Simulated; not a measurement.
**Ionisation of Hg: one atom, several choices of exchange strength α**

How much does the choice of exchange strength α matter for taking an electron from Hg? Both Hg ([Hg]) and Hg⁺ ([Xe] 4f14 5d10 6s1) are run for each choice.

Method: scalar-relativistic Kohn-Sham, spin-polarised, spherical densities, point nucleus; open shells are filled with parallel spins first. Code: a radial shooting solver on a logarithmic mesh, Libxc functionals.

## 1. What is computed

- element: mercury (Z = 80)
- charge: 0
- electrons: 80
- configuration: [Hg]
- ion: Hg⁺, [Xe] 4f14 5d10 6s1
- choices: α = 0.655; α = 0.667; α = 0.672; α = 0.829; α = 0.857; α = 0.873; α = 0.933

The outer shells:

Hg
```
[Xe] core
4f [↑↓][↑↓][↑↓][↑↓][↑↓][↑↓][↑↓]
5d [↑↓][↑↓][↑↓][↑↓][↑↓]
6s [↑↓]
```

Hg⁺
```
[Xe] core
4f [↑↓][↑↓][↑↓][↑↓][↑↓][↑↓][↑↓]
5d [↑↓][↑↓][↑↓][↑↓][↑↓]
6s [↑ ]
```

## 2. α = 0.655: Hg

The run's settings:

```text
Z 80
configuration [Hg]
relativity scalar-relativistic
functional xalpha 0.655
spin polarised
nucleus point
c 137.035999084
```

## 3. α = 0.655: Hg⁺

Input: that of step 2 with these lines changed.

```diff
@@ -1,3 +1,3 @@
 Z 80
-configuration [Hg]
+configuration [Xe] 4f14 5d10 6s1
 relativity scalar-relativistic
```

## 4. α = 0.667: Hg

The run's settings:

```text
Z 80
configuration [Hg]
relativity scalar-relativistic
functional xalpha 0.667
spin polarised
nucleus point
c 137.035999084
```

## 5. α = 0.667: Hg⁺

Input: that of step 4 with these lines changed.

```diff
@@ -1,3 +1,3 @@
 Z 80
-configuration [Hg]
+configuration [Xe] 4f14 5d10 6s1
 relativity scalar-relativistic
```

## 6. α = 0.672: Hg

The run's settings:

```text
Z 80
configuration [Hg]
relativity scalar-relativistic
functional xalpha 0.672
spin polarised
nucleus point
c 137.035999084
```

## 7. α = 0.672: Hg⁺

Input: that of step 6 with these lines changed.

```diff
@@ -1,3 +1,3 @@
 Z 80
-configuration [Hg]
+configuration [Xe] 4f14 5d10 6s1
 relativity scalar-relativistic
```

## 8. α = 0.829: Hg

The run's settings:

```text
Z 80
configuration [Hg]
relativity scalar-relativistic
functional xalpha 0.829
spin polarised
nucleus point
c 137.035999084
```

## 9. α = 0.829: Hg⁺

Input: that of step 8 with these lines changed.

```diff
@@ -1,3 +1,3 @@
 Z 80
-configuration [Hg]
+configuration [Xe] 4f14 5d10 6s1
 relativity scalar-relativistic
```

## 10. α = 0.857: Hg

The run's settings:

```text
Z 80
configuration [Hg]
relativity scalar-relativistic
functional xalpha 0.857
spin polarised
nucleus point
c 137.035999084
```

## 11. α = 0.857: Hg⁺

Input: that of step 10 with these lines changed.

```diff
@@ -1,3 +1,3 @@
 Z 80
-configuration [Hg]
+configuration [Xe] 4f14 5d10 6s1
 relativity scalar-relativistic
```

## 12. α = 0.873: Hg

The run's settings:

```text
Z 80
configuration [Hg]
relativity scalar-relativistic
functional xalpha 0.873
spin polarised
nucleus point
c 137.035999084
```

## 13. α = 0.873: Hg⁺

Input: that of step 12 with these lines changed.

```diff
@@ -1,3 +1,3 @@
 Z 80
-configuration [Hg]
+configuration [Xe] 4f14 5d10 6s1
 relativity scalar-relativistic
```

## 14. α = 0.933: Hg

The run's settings:

```text
Z 80
configuration [Hg]
relativity scalar-relativistic
functional xalpha 0.933
spin polarised
nucleus point
c 137.035999084
```

## 15. α = 0.933: Hg⁺

Input: that of step 14 with these lines changed.

```diff
@@ -1,3 +1,3 @@
 Z 80
-configuration [Hg]
+configuration [Xe] 4f14 5d10 6s1
 relativity scalar-relativistic
```

What does the calculation give? Wanted: for each run, exchange strength α; E(Hg); Δ-SCF; −ε(HOMO); <r> HOMO; error.

As calculated:

| exchange strength α | E(Hg) (hartree) | Δ-SCF (eV) | −ε(HOMO) (eV) | <r> HOMO (bohr) | error (eV) |
| --- | --- | --- | --- | --- | --- |
| α = 0.655 | -19597.4155 | 9.532 | 5.942 | 2.732 | -0.91 |
| α = 0.667 | -19603.7716 | 9.627 | 6.033 | 2.724 | -0.81 |
| α = 0.672 | -19606.4206 | 9.667 | 6.072 | 2.721 | -0.77 |
| α = 0.829 | -19689.7935 | 10.944 | 7.320 | 2.619 | +0.51 |
| α = 0.857 | -19704.7019 | 11.179 | 7.552 | 2.601 | +0.74 |
| α = 0.873 | -19713.2264 | 11.314 | 7.686 | 2.592 | +0.88 |
| α = 0.933 | -19745.2277 | 11.827 | 8.195 | 2.556 | +1.39 |

The NIST Atomic Spectra Database lists 10.438 eV (measured). Nearest is α = 0.829 (+0.51 eV off), farthest α = 0.933 (+1.39 eV). The ionisation energies span 2.29 eV, the total energies of Hg 4022 eV: most of the change in the total cancels in the difference. α = 2/3 is LDA exchange; there is no correlation term. The tabulated value is met near α = 0.77.

**Sources of the measured values.**

NIST Atomic Spectra Database reports: ionisation energy of Hg 10.4375 eV.

Time and hardware: 14 timed runs behind this took 0.29 to 0.31 s of wall time each (median 0.3 s), on one thread (processor not recorded).
